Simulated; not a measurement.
# C8H18F2Sn: a spread of methods and bases

Aim: run C8H18F2Sn under a spread of inputs, and see what each costs and gives.

Method: the settings change from run to run; program: unnamed code, Gaussian basis.

## 1. The relaxed structure

The geometry comes from an earlier relaxation with PBE0-D4 in a triple-zeta def2 set; it is a stationary point, not always the lowest conformer. Sn takes a core potential in def2 sets; no spin-orbit term is included.

SMILES `C[C](C)(C)[Sn]([F])([F])[C](C)(C)C`, 29 atoms, charge 0, spin multiplicity 1.

Atoms are counted from 1 here; the program's logs count them from 0.

Bond lengths: C1–C2 1.522 Å, C1–H12 1.098 Å, C1–H13 1.094 Å, C1–H14 1.093 Å, C2–C3 1.522 Å, C2–C4 1.522 Å, C2–Sn5 2.164 Å, C3–H15 1.094 Å, C3–H16 1.093 Å, C3–H17 1.098 Å, C4–H18 1.092 Å, C4–H19 1.098 Å, C4–H20 1.092 Å, Sn5–F6 1.936 Å, Sn5–F7 1.936 Å, Sn5–C8 2.164 Å, C8–C9 1.522 Å, C8–C10 1.522 Å and more. Angles: C2–C1–H12 109.4°, C2–C1–H13 112.3°, C2–C1–H14 112.0°, H12–C1–H13 107.2°, H12–C1–H14 107.5°, H13–C1–H14 108.3°, C1–C2–C3 111.1°, C1–C2–C4 110.7°, C1–C2–Sn5 108.8°, C3–C2–C4 110.7°, C3–C2–Sn5 108.9°, C4–C2–Sn5 106.4°, C2–C3–H15 112.3°, C2–C3–H16 112.0°, C2–C3–H17 109.4°, H15–C3–H16 108.3°, H15–C3–H17 107.2°, H16–C3–H17 107.4° and more.

## 2. PBE-QIDH/x2c-TZVPPall

This run has multiplicity 3, atoms shaken by 0.03 Å, the search for lower states set to full.

File in.yaml:

```yaml
crystal:
  periodic: [false, false, false]
  atoms:
    - {symbol: C, position_ang: [-1.827491, -1.868454, -0.367369]}
    - {symbol: C, position_ang: [-1.955756, -0.292960, -0.095464]}
    - {symbol: C, position_ang: [-2.311049, -0.086776, 1.316835]}
    - {symbol: C, position_ang: [-2.964634, 0.244571, -1.008320]}
    - {symbol: Sn, position_ang: [-0.064389, 0.608480, -0.617869]}
    - {symbol: F, position_ang: [-0.413064, 2.455019, -0.604384]}
    - {symbol: F, position_ang: [0.143328, 0.244146, -2.540753]}
    - {symbol: C, position_ang: [1.962942, 0.382428, 0.146189]}
    - {symbol: C, position_ang: [2.005826, 0.761285, 1.593363]}
    - {symbol: C, position_ang: [2.821669, 1.303998, -0.716258]}
    - {symbol: C, position_ang: [2.417799, -1.068672, 0.003922]}
    - {symbol: H, position_ang: [-2.791068, -2.315144, -0.194845]}
    - {symbol: H, position_ang: [-1.117319, -2.343073, 0.297508]}
    - {symbol: H, position_ang: [-1.514042, -2.104009, -1.446764]}
    - {symbol: H, position_ang: [-1.465953, -0.453976, 2.060931]}
    - {symbol: H, position_ang: [-2.346469, 1.030417, 1.556710]}
    - {symbol: H, position_ang: [-3.223240, -0.491194, 1.581605]}
    - {symbol: H, position_ang: [-2.767553, 0.060252, -2.093931]}
    - {symbol: H, position_ang: [-4.021287, -0.210099, -0.832274]}
    - {symbol: H, position_ang: [-3.043407, 1.292358, -0.894867]}
    - {symbol: H, position_ang: [2.983183, 0.690882, 2.017036]}
    - {symbol: H, position_ang: [1.562868, 1.785513, 1.728852]}
    - {symbol: H, position_ang: [1.301577, 0.114813, 2.197195]}
    - {symbol: H, position_ang: [2.819988, 1.013901, -1.737716]}
    - {symbol: H, position_ang: [3.896391, 1.227553, -0.326020]}
    - {symbol: H, position_ang: [2.484468, 2.341872, -0.629823]}
    - {symbol: H, position_ang: [3.388861, -1.188050, 0.305741]}
    - {symbol: H, position_ang: [1.826126, -1.791463, 0.589347]}
    - {symbol: H, position_ang: [2.367637, -1.362264, -1.152299]}
basis:
  gaussian: {orbitals: x2c-TZVPPall}
magnetization: {spin_polarized: true, initial_magnetization: 2}
hamiltonian: {xc: {name: PBE-QIDH}}
scf: {lower_state_search: full}
output: {forces: true}
```

Started as:

```bash
dft run in.yaml --threads 11 --pin off --events-out ev --progress --plain --max-ram 174080MiB --backend cuda --devices 0, --max-vram 75GiB
```

Standard output (excerpt; [...] marks lines left out):

```text
Functional definition: PBE-QIDH
  name "PBE-QIDH"
  cite "Brémond, Sancho-García, Pérez-Jiménez & Adamo, J. Chem. Phys. 141, 031101 (2014) doi:10.1063/1.4890314"
  cite "Perdew, Burke & Ernzerhof, Phys. Rev. Lett. 77, 3865 (1996) doi:10.1103/PhysRevLett.77.3865"
[...]
3860 factors; integrals over basis functions are off by at most 1.2e-3 eV
[...]
mean field -182042.69632336 eV, -6689.9456969120 hartree, gradient 4.9e-6 eV, S^2 2.014751; 8 other end points of the search recorded, 0 dependent functions left out
28 core orbitals not correlated: weight in the atoms' cores, before any rotation towards them, 1.000 or more for the frozen orbitals, at most 0.000 for the correlated occupied ones
reference -182042.69634245 eV, -6689.9456976136 hartree; 40, 38 occupied and 554, 556 virtual orbitals, 3860 factors
second order -69.75334035 eV of doubles, -0.00000000 eV of singles
[...]
Total energy: -182065.94745590 eV, -6690.8001602726 hartree
Relativity: scalar
Atom 0 at    -1.827491    -1.868454    -0.367369 Å, force     1.318134     1.479136    -1.540803 eV/Å
Atom 1 at    -1.955756    -0.292960    -0.095464 Å, force    -3.908619    -5.341694     0.324966 eV/Å
Atom 2 at    -2.311049    -0.086776     1.316835 Å, force     4.301808     2.822847     2.194806 eV/Å
Atom 3 at    -2.964634     0.244571    -1.008320 Å, force    -1.740434    -0.542476    -1.926718 eV/Å
[...]
Atom 13 at    -1.514042    -2.104009    -1.446764 Å, force    -0.477658     0.491287     1.621780 eV/Å
Atom 14 at    -1.465953    -0.453976     2.060931 Å, force    -1.748133     0.394872    -1.574653 eV/Å
Atom 15 at    -2.346469     1.030417     1.556710 Å, force    -0.186132    -1.341217    -0.349350 eV/Å
Atom 16 at    -3.223240    -0.491194     1.581605 Å, force    -1.880627    -1.077857     0.454591 eV/Å
Atom 17 at    -2.767553     0.060252    -2.093931 Å, force     0.077446     0.023662     0.925484 eV/Å
Atom 18 at    -4.021287    -0.210099    -0.832274 Å, force     1.730695     0.657715    -0.018057 eV/Å
Atom 19 at    -3.043407     1.292358    -0.894867 Å, force    -0.386280     1.249434     0.118267 eV/Å
Atom 20 at     2.983183     0.690882     2.017036 Å, force     0.701039     0.043188     0.144235 eV/Å
Atom 21 at     1.562868     1.785513     1.728852 Å, force     0.812531    -0.699819     0.025333 eV/Å
Atom 22 at     1.301577     0.114813     2.197195 Å, force     0.872676     0.423015    -0.618803 eV/Å
Atom 23 at     2.819988     1.013901    -1.737716 Å, force    -0.001347    -0.228676    -0.902098 eV/Å
Atom 24 at     3.896391     1.227553    -0.326020 Å, force    -1.425621     0.191343    -0.507947 eV/Å
Atom 25 at     2.484468     2.341872    -0.629823 Å, force     0.231219    -0.156882    -0.050303 eV/Å
Atom 26 at     3.388861    -1.188050     0.305741 Å, force     2.617799     0.000086     0.746041 eV/Å
Atom 27 at     1.826126    -1.791463     0.589347 Å, force    -0.043358     0.433199    -0.369436 eV/Å
Atom 28 at     2.367637    -1.362264    -1.152299 Å, force     0.080015     0.358079     2.581916 eV/Å
Dipole moment:     0.079341    -0.511437     0.682403 e Å
```

Wall time 35 s (1 × H100 with 11 threads of AMD EPYC 7R13, shared host); peak host memory 8.1 GiB.

Largest force 6.627 eV/Å, dipole 4.11 D, ⟨S²⟩ 2.015.

## 3. r2SCAN0/def2-SVPD

Set apart from the defaults: charge -1, multiplicity 2, D3(BJ) dispersion, relativity set to none, high accuracy.

File in.yaml:

```yaml
crystal:
  periodic: [false, false, false]
  atoms:
    - {symbol: C, position_ang: [-1.826168, -1.862426, -0.366352]}
    - {symbol: C, position_ang: [-1.946833, -0.363939, -0.127642]}
    - {symbol: C, position_ang: [-2.260829, -0.066023, 1.331638]}
    - {symbol: C, position_ang: [-3.001798, 0.244289, -1.041240]}
    - {symbol: Sn, position_ang: [-0.070098, 0.578928, -0.647932]}
    - {symbol: F, position_ang: [-0.431180, 2.478189, -0.538428]}
    - {symbol: F, position_ang: [0.104298, 0.287166, -2.554215]}
    - {symbol: C, position_ang: [1.940730, 0.367369, 0.122569]}
    - {symbol: C, position_ang: [1.947327, 0.766703, 1.591405]}
    - {symbol: C, position_ang: [2.816028, 1.306680, -0.695437]}
    - {symbol: C, position_ang: [2.388127, -1.076795, -0.053676]}
    - {symbol: H, position_ang: [-2.788199, -2.345158, -0.151175]}
    - {symbol: H, position_ang: [-1.078559, -2.327399, 0.282886]}
    - {symbol: H, position_ang: [-1.569066, -2.091775, -1.403466]}
    - {symbol: H, position_ang: [-1.521230, -0.498031, 2.012072]}
    - {symbol: H, position_ang: [-2.319387, 1.007754, 1.526566]}
    - {symbol: H, position_ang: [-3.234391, -0.501052, 1.591887]}
    - {symbol: H, position_ang: [-2.784438, 0.056998, -2.095376]}
    - {symbol: H, position_ang: [-3.977996, -0.204557, -0.815547]}
    - {symbol: H, position_ang: [-3.089924, 1.323840, -0.899011]}
    - {symbol: H, position_ang: [2.972024, 0.709797, 1.980744]}
    - {symbol: H, position_ang: [1.597417, 1.791592, 1.737969]}
    - {symbol: H, position_ang: [1.330875, 0.103137, 2.204842]}
    - {symbol: H, position_ang: [2.809090, 1.048461, -1.756898]}
    - {symbol: H, position_ang: [3.852427, 1.236728, -0.339979]}
    - {symbol: H, position_ang: [2.499298, 2.347583, -0.596798]}
    - {symbol: H, position_ang: [3.424448, -1.182854, 0.292159]}
    - {symbol: H, position_ang: [1.779589, -1.774128, 0.529444]}
    - {symbol: H, position_ang: [2.358717, -1.389374, -1.100507]}
basis:
  gaussian: {orbitals: def2-SVPD}
total_charge: -1
magnetization: {spin_polarized: true, initial_magnetization: 1}
hamiltonian: {xc: {name: r2SCAN0}, dispersion: d3bj, pseudopotentials: {relativity: none}}
accuracy: high
output: {forces: true}
```

Launched as before.

Standard output (excerpt; [...] marks lines left out):

```text
Warning: the engine holds no damping parameters fitted to this dispersion correction and functional, so the run takes those fitted to r2scan0 beside the three-body term, which d3bj leaves out (hamiltonian.dispersion, under Limitations)
Functional definition: r2SCAN0
  name "r2SCAN0"
  cite "Bursch, Neugebauer, Ehlert & Grimme, J. Chem. Phys. 156, 134105 (2022) doi:10.1063/5.0086040"
  cite "Furness, Kaplan, Ning, Perdew & Sun, J. Phys. Chem. Lett. 11, 8208 (2020) doi:10.1021/acs.jpclett.0c02405"
  cite "Furness, Kaplan, Ning, Perdew & Sun, J. Phys. Chem. Lett. 11, 9248 (2020) doi:10.1021/acs.jpclett.0c03077"
  parent r2scan
[...]
7891 factors; integrals over basis functions are off by at most 5.2e-9 eV
[...]
mean field -19839.43975207 eV, -729.0859632335 hartree, gradient 9.1e-8 eV, S^2 0.754955; 6 other end points of the search recorded, 0 dependent functions left out
[...]
reference -19839.43975952 eV, -729.0859635073 hartree; 54, 53 occupied and 328, 329 virtual orbitals, 7891 factors
[...]
Atom 18 at    -3.977996    -0.204557    -0.815547 Å, force    -0.268243     0.000843    -0.069253 eV/Å
Atom 19 at    -3.089924     1.323840    -0.899011 Å, force     0.025046     0.190399     0.023430 eV/Å
Atom 20 at     2.972024     0.709797     1.980744 Å, force     0.158108    -0.001352     0.122102 eV/Å
Atom 21 at     1.597417     1.791592     1.737969 Å, force    -0.123169     0.169099     0.003231 eV/Å
Atom 22 at     1.330875     0.103137     2.204842 Å, force    -0.185288    -0.100315     0.035419 eV/Å
Atom 23 at     2.809090     1.048461    -1.756898 Å, force    -0.041684    -0.048059    -0.182584 eV/Å
Atom 24 at     3.852427     1.236728    -0.339979 Å, force     0.256932     0.095777    -0.038813 eV/Å
Atom 25 at     2.499298     2.347583    -0.596798 Å, force    -0.094272     0.169162     0.011586 eV/Å
Atom 26 at     3.424448    -1.182854     0.292159 Å, force     0.176401    -0.074820     0.054892 eV/Å
Atom 27 at     1.779589    -1.774128     0.529444 Å, force    -0.193523    -0.075037     0.058820 eV/Å
Atom 28 at     2.358717    -1.389374    -1.100507 Å, force    -0.073350    -0.048510    -0.191078 eV/Å
Dipole moment:     0.038448    -0.331653     0.371517 e Å
```

It took 17 s on 1 × H100 with 11 threads of AMD EPYC 7R13, shared host; peak host memory 2.5 GiB.

Largest force 1.673 eV/Å, ⟨S²⟩ 0.755.

## 4. wPBEh/STO-3G

Options: atoms shaken by 0.15 Å, high accuracy.

File in.yaml:

```yaml
crystal:
  periodic: [false, false, false]
  atoms:
    - {symbol: C, position_ang: [-1.777176, -1.789526, -0.222021]}
    - {symbol: C, position_ang: [-1.975219, -0.124779, -0.031376]}
    - {symbol: C, position_ang: [-2.444167, -0.201865, 1.604982]}
    - {symbol: C, position_ang: [-2.942207, 0.396269, -1.248763]}
    - {symbol: Sn, position_ang: [-0.115017, 0.586104, -0.678700]}
    - {symbol: F, position_ang: [-0.543088, 2.573320, -0.321554]}
    - {symbol: F, position_ang: [0.158496, 0.271991, -2.741919]}
    - {symbol: C, position_ang: [1.806468, 0.261929, 0.202984]}
    - {symbol: C, position_ang: [1.760517, 0.690198, 1.509272]}
    - {symbol: C, position_ang: [2.598500, 1.178932, -0.848115]}
    - {symbol: C, position_ang: [2.243369, -1.111734, -0.228063]}
    - {symbol: H, position_ang: [-2.984000, -2.348833, 0.064938]}
    - {symbol: H, position_ang: [-1.088896, -2.464163, 0.490907]}
    - {symbol: H, position_ang: [-1.374858, -1.961135, -1.423790]}
    - {symbol: H, position_ang: [-1.462455, -0.666002, 1.895440]}
    - {symbol: H, position_ang: [-2.419182, 1.121784, 1.447394]}
    - {symbol: H, position_ang: [-3.126530, -0.520937, 1.844511]}
    - {symbol: H, position_ang: [-2.902958, 0.178361, -1.867588]}
    - {symbol: H, position_ang: [-3.870809, 0.221342, -0.866423]}
    - {symbol: H, position_ang: [-3.212739, 1.158474, -0.904991]}
    - {symbol: H, position_ang: [2.951722, 0.610612, 1.861839]}
    - {symbol: H, position_ang: [1.631135, 1.626575, 1.978595]}
    - {symbol: H, position_ang: [1.413698, 0.124096, 2.263969]}
    - {symbol: H, position_ang: [2.853302, 1.336795, -2.000144]}
    - {symbol: H, position_ang: [3.980642, 1.226248, -0.382591]}
    - {symbol: H, position_ang: [2.560943, 2.253569, -0.320915]}
    - {symbol: H, position_ang: [3.468519, -1.083528, 0.108039]}
    - {symbol: H, position_ang: [1.653009, -2.017461, 0.226740]}
    - {symbol: H, position_ang: [2.409130, -1.187658, -1.082776]}
basis:
  gaussian: {orbitals: STO-3G}
hamiltonian: {xc: {name: wPBEh}}
accuracy: high
```

Started as:

```bash
dft run in.yaml --threads 11 --pin off --events-out ev --progress --plain --max-ram 174080MiB --backend cpu
```

Standard output (excerpt; [...] marks lines left out):

```text
Functional definition: wPBEh
  name "wPBEh"
  cite "Heyd, Scuseria & Ernzerhof, J. Chem. Phys. 118, 8207 (2003) doi:10.1063/1.1564060"
  cite "Krukau, Vydrov, Izmaylov & Scuseria, J. Chem. Phys. 125, 224106 (2006) doi:10.1063/1.2404663"
  cite "Heyd & Scuseria, J. Chem. Phys. 120, 7274 (2004) doi:10.1063/1.1668634"
  cite "Ernzerhof & Perdew, J. Chem. Phys. 109, 3313 (1998) doi:10.1063/1.476928"
  cite "Perdew, Burke & Ernzerhof, Phys. Rev. Lett. 77, 3865 (1996) doi:10.1103/PhysRevLett.77.3865"
  parent pbe
[...]
2282 factors; integrals over basis functions are off by at most 2.6e-8 eV
141 factors; integrals over basis functions are off by at most 8.7e-10 eV
[...]
mean field -176116.69294343 eV, -6472.1690894891 hartree, gradient 3.6e-8 eV, S^2 0.000000; 0 other end points of the search recorded, 0 dependent functions left out
reference -176116.69294731 eV, -6472.1690896314 hartree; 67, 67 occupied and 28, 28 virtual orbitals, 2282 factors
Total energy: -176116.69294731 eV, -6472.1690896314 hartree
```

Wall time 3.7 s (11 threads of AMD EPYC 7R13, shared host); peak memory 0.67 GiB.

## 5. wB97X-V/STO-3G

This run has unrestricted orbitals.

File in.yaml:

```yaml
crystal:
  periodic: [false, false, false]
  atoms:
    - {symbol: C, position_ang: [-1.826168, -1.862426, -0.366352]}
    - {symbol: C, position_ang: [-1.946833, -0.363939, -0.127642]}
    - {symbol: C, position_ang: [-2.260829, -0.066023, 1.331638]}
    - {symbol: C, position_ang: [-3.001798, 0.244289, -1.041240]}
    - {symbol: Sn, position_ang: [-0.070098, 0.578928, -0.647932]}
    - {symbol: F, position_ang: [-0.431180, 2.478189, -0.538428]}
    - {symbol: F, position_ang: [0.104298, 0.287166, -2.554215]}
    - {symbol: C, position_ang: [1.940730, 0.367369, 0.122569]}
    - {symbol: C, position_ang: [1.947327, 0.766703, 1.591405]}
    - {symbol: C, position_ang: [2.816028, 1.306680, -0.695437]}
    - {symbol: C, position_ang: [2.388127, -1.076795, -0.053676]}
    - {symbol: H, position_ang: [-2.788199, -2.345158, -0.151175]}
    - {symbol: H, position_ang: [-1.078559, -2.327399, 0.282886]}
    - {symbol: H, position_ang: [-1.569066, -2.091775, -1.403466]}
    - {symbol: H, position_ang: [-1.521230, -0.498031, 2.012072]}
    - {symbol: H, position_ang: [-2.319387, 1.007754, 1.526566]}
    - {symbol: H, position_ang: [-3.234391, -0.501052, 1.591887]}
    - {symbol: H, position_ang: [-2.784438, 0.056998, -2.095376]}
    - {symbol: H, position_ang: [-3.977996, -0.204557, -0.815547]}
    - {symbol: H, position_ang: [-3.089924, 1.323840, -0.899011]}
    - {symbol: H, position_ang: [2.972024, 0.709797, 1.980744]}
    - {symbol: H, position_ang: [1.597417, 1.791592, 1.737969]}
    - {symbol: H, position_ang: [1.330875, 0.103137, 2.204842]}
    - {symbol: H, position_ang: [2.809090, 1.048461, -1.756898]}
    - {symbol: H, position_ang: [3.852427, 1.236728, -0.339979]}
    - {symbol: H, position_ang: [2.499298, 2.347583, -0.596798]}
    - {symbol: H, position_ang: [3.424448, -1.182854, 0.292159]}
    - {symbol: H, position_ang: [1.779589, -1.774128, 0.529444]}
    - {symbol: H, position_ang: [2.358717, -1.389374, -1.100507]}
basis:
  gaussian: {orbitals: STO-3G}
magnetization: {spin_polarized: true, initial_magnetization: 0}
hamiltonian: {xc: {name: wB97X-V}}
output: {forces: true}
```

Same command.

Standard output (excerpt; [...] marks lines left out):

```text
Functional definition: wB97X-V
  name "wB97X-V"
  cite "Mardirossian & Head-Gordon, Phys. Chem. Chem. Phys. 16, 9904 (2014) doi:10.1039/C3CP54374A"
  cite "Becke, J. Chem. Phys. 107, 8554 (1997) doi:10.1063/1.475007"
  cite "Vydrov & Van Voorhis, J. Chem. Phys. 133, 244103 (2010) doi:10.1063/1.3521275"
[...]
      + integral(e_c_pw_opposite_spin*poly(b97_u_opposite, cos0, cos1)) + vv10(b, c)
1349 factors; integrals over basis functions are off by at most 4.0e-5 eV
423 factors; integrals over basis functions are off by at most 1.4e-6 eV
[...]
mean field -176159.37036769 eV, -6473.7374559028 hartree, gradient 3.9e-5 eV, S^2 0.000000; 0 other end points of the search recorded, 0 dependent functions left out
[...]
reference -176159.37036584 eV, -6473.7374558347 hartree; 67, 67 occupied and 28, 28 virtual orbitals, 1349 factors
Total energy: -176159.37036584 eV, -6473.7374558347 hartree
[...]
Atom 19 at    -3.089924     1.323840    -0.899011 Å, force    -0.003896     0.290562     0.064644 eV/Å
Atom 20 at     2.972024     0.709797     1.980744 Å, force     0.141604     0.045485     0.202592 eV/Å
Atom 21 at     1.597417     1.791592     1.737969 Å, force    -0.102223     0.258630     0.001430 eV/Å
Atom 22 at     1.330875     0.103137     2.204842 Å, force    -0.163796    -0.154127     0.074003 eV/Å
Atom 23 at     2.809090     1.048461    -1.756898 Å, force    -0.018624    -0.097565    -0.280592 eV/Å
Atom 24 at     3.852427     1.236728    -0.339979 Å, force     0.201659     0.092202    -0.050905 eV/Å
Atom 25 at     2.499298     2.347583    -0.596798 Å, force    -0.107019     0.271121     0.050745 eV/Å
Atom 26 at     3.424448    -1.182854     0.292159 Å, force     0.191665    -0.161894     0.018719 eV/Å
Atom 27 at     1.779589    -1.774128     0.529444 Å, force    -0.176934    -0.101637     0.120784 eV/Å
Atom 28 at     2.358717    -1.389374    -1.100507 Å, force    -0.029735    -0.047182    -0.270066 eV/Å
Dipole moment:     0.025838    -0.222659     0.248892 e Å
```

Wall time 7 s (11 threads of AMD EPYC 7R13, shared host); peak memory 1.1 GiB.

Largest force 2.919 eV/Å, dipole 1.61 D, ⟨S²⟩ 0.000.

## 6. RPBE/def2-mTZVP

Set apart from the defaults: finite nuclei, D4 dispersion, high accuracy.

Changes to in.yaml since step 5:

```diff
@@ -33,5 +33,5 @@
 basis:
-  gaussian: {orbitals: STO-3G}
-magnetization: {spin_polarized: true, initial_magnetization: 0}
-hamiltonian: {xc: {name: wB97X-V}}
+  gaussian: {orbitals: def2-mTZVP, nuclear_model: gaussian}
+hamiltonian: {xc: {name: RPBE}, dispersion: d4}
+accuracy: high
 output: {forces: true}
```

Started as:

```bash
dft run in.yaml --threads 11 --pin off --events-out ev --progress --plain --max-ram 174080MiB --backend cuda --devices 0, --max-vram 75GiB
```

Standard output (excerpt; [...] marks lines left out):

```text
Functional definition: RPBE
  name "RPBE"
  cite "Hammer, Hansen & Nørskov, Phys. Rev. B 59, 7413 (1999) doi:10.1103/PhysRevB.59.7413"
  cite "Perdew, Burke & Ernzerhof, Phys. Rev. Lett. 77, 3865 (1996) doi:10.1103/PhysRevLett.77.3865"
[...]
6164 factors; integrals over basis functions are off by at most 1.8e-7 eV
[...]
mean field -19863.24991203 eV, -729.9609704727 hartree, gradient 6.1e-8 eV, S^2 0.000000; 0 other end points of the search recorded, 0 dependent functions left out
[...]
reference -19863.24991883 eV, -729.9609707225 hartree; 53, 53 occupied and 227, 227 virtual orbitals, 6164 factors
Total energy: -19865.91971813 eV, -730.0590840373 hartree
Atom 0 at    -1.826168    -1.862426    -0.366352 Å, force     0.028305    -0.079768    -0.025594 eV/Å
Atom 1 at    -1.946833    -0.363939    -0.127642 Å, force    -0.151207    -0.086854     0.052936 eV/Å
[...]
Atom 19 at    -3.089924     1.323840    -0.899011 Å, force    -0.037659     0.241754     0.023462 eV/Å
Atom 20 at     2.972024     0.709797     1.980744 Å, force     0.234334    -0.009726     0.101242 eV/Å
Atom 21 at     1.597417     1.791592     1.737969 Å, force    -0.075382     0.233830     0.047318 eV/Å
Atom 22 at     1.330875     0.103137     2.204842 Å, force    -0.141712    -0.151148     0.153842 eV/Å
Atom 23 at     2.809090     1.048461    -1.756898 Å, force     0.014989    -0.047677    -0.240541 eV/Å
Atom 24 at     3.852427     1.236728    -0.339979 Å, force     0.241411    -0.009123     0.074529 eV/Å
Atom 25 at     2.499298     2.347583    -0.596798 Å, force    -0.054126     0.238837     0.016380 eV/Å
Atom 26 at     3.424448    -1.182854     0.292159 Å, force     0.240793    -0.036420     0.077702 eV/Å
Atom 27 at     1.779589    -1.774128     0.529444 Å, force    -0.136858    -0.172741     0.134277 eV/Å
Atom 28 at     2.358717    -1.389374    -1.100507 Å, force     0.000490    -0.083450    -0.236586 eV/Å
Dipole moment:     0.066143    -0.569769     0.636980 e Å
```

Wall time 9 s (1 × H100 with 11 threads of AMD EPYC 7R13, shared host); peak host memory 1.4 GiB.

Largest force 1.193 eV/Å, dipole 4.12 D.

(Continued in part 2 of 2.)
